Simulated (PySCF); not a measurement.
# NaSb (triplet) under other conditions

One physical setting of the base script is moved in each run, with the edits that it forces.

Computed with PySCF 2.14.0. Level: method and basis as typed in the scripts.

9 further runs of the same task are left out: 2 for a known fault of the program, 7 that didn't finish.

## (1) Starting geometry

NaSb (triplet): 2 atoms, charge 0, spin multiplicity 3.

Bond lengths: Na1–Sb2 2.940 Å.

## (2) The run that the others are compared with

input.py reads:

```python
from pyscf import gto, dft

mol = gto.M(
    atom='Na 0 0 0; Sb 0 0 2.94',
    basis='crenbl',
    ecp={'Na': 'crenbl', 'Sb': 'crenbl'},
    charge=0,
    spin=2,
    verbose=4,
)
mf = dft.ROKS(mol, xc='r2scan')
mf.kernel()
mf.mulliken_pop()
mf.dip_moment()
print('orbital energies (hartree):', mf.mo_energy[..., max(0, mol.nelec[1]-3):mol.nelec[0]+3].round(4))
```

Launch:

```sh
OMP_NUM_THREADS=1 python input.py
```

Its log is not repeated here.

It gives: E(SCF) = -129.882598 Eh, 11 cycles, μ = 7.04 D.

The bond length is a typed value, not an optimised one. The triplet is typed in the script; nothing here shows that it is the ground state.

## (3) Bond 3.293 Å

Run 1 changes bond length: 2.94 Å → 3.293 Å.

Edit input.py of step 2 so:

```diff
@@ -3,3 +3,3 @@
 mol = gto.M(
-    atom='Na 0 0 0; Sb 0 0 2.94',
+    atom='Na 0 0 0; Sb 0 0 3.293',
     basis='crenbl',
```

Launch:

```sh
OMP_NUM_THREADS=1 python input.py
```

Output:

```text
PySCF version 2.14.0

[INPUT] verbose = 4
[INPUT] num. atoms = 2
[INPUT] num. electrons = 24
[INPUT] charge = 0
[INPUT] spin (= nelec alpha-beta = 2S) = 2
[INPUT] symmetry False subgroup None
[INPUT] Mole.unit = angstrom
[INPUT] Symbol           X                Y                Z      unit          X                Y                Z       unit  Magmom
[INPUT]  1 Na     0.000000000000   0.000000000000   0.000000000000 AA    0.000000000000   0.000000000000   0.000000000000 Bohr   0.0
[INPUT]  2 Sb     0.000000000000   0.000000000000   3.293000000000 AA    0.000000000000   0.000000000000   6.222868128193 Bohr   0.0

nuclear repulsion = 21.6941765788643
number of shells = 20
number of NR pGTOs = 50
number of NR cGTOs = 50
basis = crenbl
ecp = {'Na': 'crenbl', 'Sb': 'crenbl'}

******** <class 'pyscf.dft.roks.ROKS'> ********
method = ROKS
initial guess = minao
damping factor = 0
level_shift factor = 0
DIIS = <class 'pyscf.scf.diis.CDIIS'>
diis_start_cycle = 1
diis_space = 8
diis_damp = 0
SCF conv_tol = 1e-09
SCF conv_tol_grad = None
SCF max_cycles = 50
direct_scf = True
direct_scf_tol = 1e-13
num. doubly occ = 11  num. singly occ = 2
XC library pyscf.dft.libxc version 7.0.0
    S. Lehtola, C. Steigemann, M. J.T. Oliveira, and M. A.L. Marques.,  SoftwareX 7, 1–5 (2018)
XC functionals = r2scan
    J. W. Furness, A. D. Kaplan, J. Ning, J. P. Perdew, and J. Sun.,  J. Phys. Chem. Lett. 11, 8208-8215 (2020)
    J. W. Furness, A. D. Kaplan, J. Ning, J. P. Perdew, and J. Sun.,  J. Phys. Chem. Lett. 11, 9248-9248 (2020)
    J. W. Furness, A. D. Kaplan, J. Ning, J. P. Perdew, and J. Sun.,  J. Phys. Chem. Lett. 11, 8208-8215 (2020)
    J. W. Furness, A. D. Kaplan, J. Ning, J. P. Perdew, and J. Sun.,  J. Phys. Chem. Lett. 11, 9248-9248 (2020)
radial grids:
    Treutler-Ahlrichs [JCP 102, 346 (1995); DOI:10.1063/1.469408] (M4) radial grids

becke partition: Becke, JCP 88, 2547 (1988); DOI:10.1063/1.454033
pruning grids: <function nwchem_prune>
grids dens level: 3
symmetrized grids: False
atomic radii adjust function: <function treutler_atomic_radii_adjust>
small_rho_cutoff = 0
Set gradient conv threshold to 3.16228e-05
tot grids = 40064
init E= -122.469528094663
  HOMO = -0.573985643793131  LUMO = -0.232597593420866  gap/eV = 9.28964
cycle= 1 E= -129.116760897191  delta_E= -6.65  |g|=  2.1  |ddm|= 5.11

WARN: HOMO 0.0854435641056427 >= LUMO 0.0615506224480264

cycle= 2 E= -129.088573244106  delta_E= 0.0282  |g|= 1.71  |ddm|= 22.8
  HOMO = -0.182778074403768  LUMO = -0.0373715217306425  gap/eV = 3.95671
cycle= 3 E= -129.818057645804  delta_E= -0.729  |g|= 0.278  |ddm|= 10.7
  HOMO = -0.0814088061053438  LUMO = -0.0410525263549961  gap/eV = 1.09815
cycle= 4 E= -129.861987534767  delta_E= -0.0439  |g|= 0.171  |ddm|= 2.66
  HOMO = -0.109180381729534  LUMO = -0.0578861739017569  gap/eV = 1.39579
cycle= 5 E= -129.879497806498  delta_E= -0.0175  |g|= 0.0148  |ddm|= 0.86
  HOMO = -0.113978147988884  LUMO = -0.066437020282105  gap/eV = 1.29366
cycle= 6 E= -129.879594033041  delta_E= -9.62e-05  |g|= 0.00797  |ddm|= 0.211
  HOMO = -0.115298051696792  LUMO = -0.0675432960210296  gap/eV = 1.29947
cycle= 7 E= -129.879629821099  delta_E= -3.58e-05  |g|= 0.000683  |ddm|= 0.0178
  HOMO = -0.115521191430803  LUMO = -0.0678072520016832  gap/eV = 1.29836
cycle= 8 E= -129.879630052809  delta_E= -2.32e-07  |g|= 0.000337  |ddm|= 0.0037
  HOMO = -0.115518755882292  LUMO = -0.0678616871823516  gap/eV = 1.29681
cycle= 9 E= -129.879630099221  delta_E= -4.64e-08  |g|= 5.13e-05  |ddm|= 0.000886
  HOMO = -0.115538519201229  LUMO = -0.0678737647991792  gap/eV = 1.29702
cycle= 10 E= -129.879630101094  delta_E= -1.87e-09  |g|= 3.25e-05  |ddm|= 0.000396
  HOMO = -0.115530739804183  LUMO = -0.0678730661136426  gap/eV = 1.29683
cycle= 11 E= -129.879630102286  delta_E= -1.19e-09  |g|= 5.69e-06  |ddm|= 0.00018
  HOMO = -0.115532192609279  LUMO = -0.0678740207286701  gap/eV = 1.29684
cycle= 12 E= -129.879630102319  delta_E= -3.27e-11  |g|= 2.89e-07  |ddm|= 3.08e-05
  HOMO = -0.115532334393685  LUMO = -0.0678741019541707  gap/eV = 1.29685
Extra cycle  E= -129.879630102319  delta_E= -5.68e-14  |g|= 3.22e-07  |ddm|= 3.84e-06
converged SCF energy = -129.879630102319
 ** Mulliken pop  **
pop of  0 Na 2s          -0.07834
pop of  0 Na 3s           1.18113
pop of  0 Na 4s           0.91686
pop of  0 Na 5s          -0.05070
pop of  0 Na 6s           0.38312
pop of  0 Na 7s           0.18879
pop of  0 Na 2px          0.05386
pop of  0 Na 2py          0.05386
pop of  0 Na 2pz          0.05397
pop of  0 Na 3px          0.49294
pop of  0 Na 3py          0.49294
pop of  0 Na 3pz          0.49363
pop of  0 Na 4px          0.97006
pop of  0 Na 4py          0.97006
pop of  0 Na 4pz          0.97178
pop of  0 Na 5px          0.48314
pop of  0 Na 5py          0.48314
pop of  0 Na 5pz          0.47993
pop of  1 Sb 5s          -2.25901
pop of  1 Sb 6s           2.79890
pop of  1 Sb 7s           1.45917
pop of  1 Sb 5px         -0.02930
pop of  1 Sb 5py         -0.02930
pop of  1 Sb 5pz         -0.03933
pop of  1 Sb 6px          0.43541
pop of  1 Sb 6py          0.43541
pop of  1 Sb 6pz          0.60194
pop of  1 Sb 7px          0.59377
pop of  1 Sb 7py          0.59377
pop of  1 Sb 7pz          0.89605
pop of  1 Sb 4dxy         0.47921
pop of  1 Sb 4dyz         0.47948
pop of  1 Sb 4dz^2        0.47987
pop of  1 Sb 4dxz         0.47948
pop of  1 Sb 4dx2-y2      0.47919
pop of  1 Sb 5dxy         0.91608
pop of  1 Sb 5dyz         0.91764
pop of  1 Sb 5dz^2        0.91725
pop of  1 Sb 5dxz         0.91764
pop of  1 Sb 5dx2-y2      0.91610
pop of  1 Sb 6dxy         0.51922
pop of  1 Sb 6dyz         0.51612
pop of  1 Sb 6dz^2        0.51624
pop of  1 Sb 6dxz         0.51612
pop of  1 Sb 6dx2-y2      0.51921
pop of  1 Sb 7dxy         0.08549
pop of  1 Sb 7dyz         0.08689
pop of  1 Sb 7dz^2        0.08876
pop of  1 Sb 7dxz         0.08689
pop of  1 Sb 7dx2-y2      0.08550
 ** Mulliken atomic charges  **
charge of    0Na =      0.45983
charge of    1Sb =     -0.45983
Dipole moment(X, Y, Z, Debye):  0.00000,  0.00000, -7.25909
orbital energies (hartree): [-1.1134 -0.4212 -0.1432 -0.1155 -0.1155 -0.0679  0.0983  0.325 ]
```

Run time: 5 s. Hardware: 1 thread of Arm Neoverse V2, shared host; peak memory 0.22 GiB.

This run: E(SCF) = -129.879630 Eh (+0.0808 eV from the base), 12 cycles, μ = 7.26 D.

## (4) Bond 2.734 Å

Run 2 changes bond length: 2.94 Å → 2.734 Å.

Edit input.py of step 2 so:

```diff
@@ -3,3 +3,3 @@
 mol = gto.M(
-    atom='Na 0 0 0; Sb 0 0 2.94',
+    atom='Na 0 0 0; Sb 0 0 2.734',
     basis='crenbl',
```

Launch:

```sh
OMP_NUM_THREADS=1 python input.py
```

Output:

```text
[... 11 set-up lines left out, the same as in an earlier log ...]
[INPUT]  2 Sb     0.000000000000   0.000000000000   2.734000000000 AA    0.000000000000   0.000000000000   5.166511224561 Bohr   0.0
[... 1 set-up line left out, the same as in an earlier log ...]
nuclear repulsion = 26.129818388515
[... 39 set-up lines left out, the same as in an earlier log ...]
init E= -122.481146158492
  HOMO = -0.581533065897402  LUMO = -0.236384027073602  gap/eV = 9.39198
cycle= 1 E= -129.145080016624  delta_E= -6.66  |g|=  2.1  |ddm|= 5.38

WARN: HOMO 0.062201343484648 >= LUMO 0.0547964634014875

cycle= 2 E= -129.119160197151  delta_E= 0.0259  |g|=  1.7  |ddm|= 22.5
  HOMO = -0.189654120699121  LUMO = -0.0337383574225187  gap/eV = 4.24268
cycle= 3 E= -129.829921171446  delta_E= -0.711  |g|= 0.262  |ddm|= 10.5
  HOMO = -0.0979352736773225  LUMO = -0.0332005121199175  gap/eV = 1.76152
cycle= 4 E= -129.872934984958  delta_E= -0.043  |g|= 0.113  |ddm|= 2.53
  HOMO = -0.112703008046699  LUMO = -0.0460335466886712  gap/eV = 1.81417
cycle= 5 E= -129.877948321445  delta_E= -0.00501  |g|= 0.0252  |ddm|= 0.564
  HOMO = -0.119957539735503  LUMO = -0.0513722857804031  gap/eV = 1.86630
cycle= 6 E= -129.878243756486  delta_E= -0.000295  |g|= 0.00319  |ddm|= 0.223
  HOMO = -0.120607649082975  LUMO = -0.053114498452989  gap/eV = 1.83658
cycle= 7 E= -129.87824776222  delta_E= -4.01e-06  |g|= 0.00121  |ddm|= 0.0152
  HOMO = -0.120831813147883  LUMO = -0.0533147660197191  gap/eV = 1.83723
cycle= 8 E= -129.878248708792  delta_E= -9.47e-07  |g|= 0.000277  |ddm|= 0.00416
  HOMO = -0.120910452380975  LUMO = -0.0534386839745191  gap/eV = 1.83600
cycle= 9 E= -129.878248728514  delta_E= -1.97e-08  |g|= 8.24e-05  |ddm|= 0.00198
  HOMO = -0.120893880869479  LUMO = -0.0534437122189528  gap/eV = 1.83541
cycle= 10 E= -129.878248734345  delta_E= -5.83e-09  |g|= 1.64e-05  |ddm|= 0.00037
  HOMO = -0.120899268774093  LUMO = -0.053448836000396  gap/eV = 1.83542
cycle= 11 E= -129.878248734611  delta_E= -2.66e-10  |g|= 1.34e-06  |ddm|= 0.000116
  HOMO = -0.120898716222628  LUMO = -0.0534491338835461  gap/eV = 1.83540
Extra cycle  E= -129.878248734612  delta_E= -9.66e-13  |g|= 1.34e-06  |ddm|= 1.66e-05
converged SCF energy = -129.878248734612
 ** Mulliken pop  **
pop of  0 Na 2s          -0.07872
pop of  0 Na 3s           1.18526
pop of  0 Na 4s           0.90898
pop of  0 Na 5s          -0.04332
pop of  0 Na 6s           0.36529
pop of  0 Na 7s           0.11658
pop of  0 Na 2px          0.05379
pop of  0 Na 2py          0.05379
pop of  0 Na 2pz          0.05400
pop of  0 Na 3px          0.49250
pop of  0 Na 3py          0.49250
pop of  0 Na 3pz          0.49378
pop of  0 Na 4px          0.96896
pop of  0 Na 4py          0.96896
pop of  0 Na 4pz          0.97169
pop of  0 Na 5px          0.48475
pop of  0 Na 5py          0.48475
pop of  0 Na 5pz          0.47939
pop of  1 Sb 5s          -2.23988
pop of  1 Sb 6s           2.77082
pop of  1 Sb 7s           1.46878
pop of  1 Sb 5px         -0.02889
pop of  1 Sb 5py         -0.02889
pop of  1 Sb 5pz         -0.04487
pop of  1 Sb 6px          0.42798
pop of  1 Sb 6py          0.42798
pop of  1 Sb 6pz          0.68009
pop of  1 Sb 7px          0.60031
pop of  1 Sb 7py          0.60031
pop of  1 Sb 7pz          0.90754
pop of  1 Sb 4dxy         0.47912
pop of  1 Sb 4dyz         0.47933
pop of  1 Sb 4dz^2        0.47967
pop of  1 Sb 4dxz         0.47933
pop of  1 Sb 4dx2-y2      0.47911
pop of  1 Sb 5dxy         0.91606
pop of  1 Sb 5dyz         0.91717
pop of  1 Sb 5dz^2        0.91661
pop of  1 Sb 5dxz         0.91717
pop of  1 Sb 5dx2-y2      0.91608
pop of  1 Sb 6dxy         0.51898
pop of  1 Sb 6dyz         0.51553
pop of  1 Sb 6dz^2        0.51522
pop of  1 Sb 6dxz         0.51553
pop of  1 Sb 6dx2-y2      0.51898
pop of  1 Sb 7dxy         0.08584
pop of  1 Sb 7dyz         0.08857
pop of  1 Sb 7dz^2        0.09308
pop of  1 Sb 7dxz         0.08857
pop of  1 Sb 7dx2-y2      0.08583
 ** Mulliken atomic charges  **
charge of    0Na =      0.54706
charge of    1Sb =     -0.54706
Dipole moment(X, Y, Z, Debye): -0.00000,  0.00000, -6.83717
orbital energies (hartree): [-1.1016 -0.4271 -0.147  -0.1209 -0.1209 -0.0534  0.1102  0.3204]
```

It took 4.7 s on 1 thread of Arm Neoverse V2, shared host.

Outcome: E(SCF) = -129.878249 Eh (+0.1183 eV from the base), 11 cycles, μ = 6.84 D.

[end of part 1 of 2]
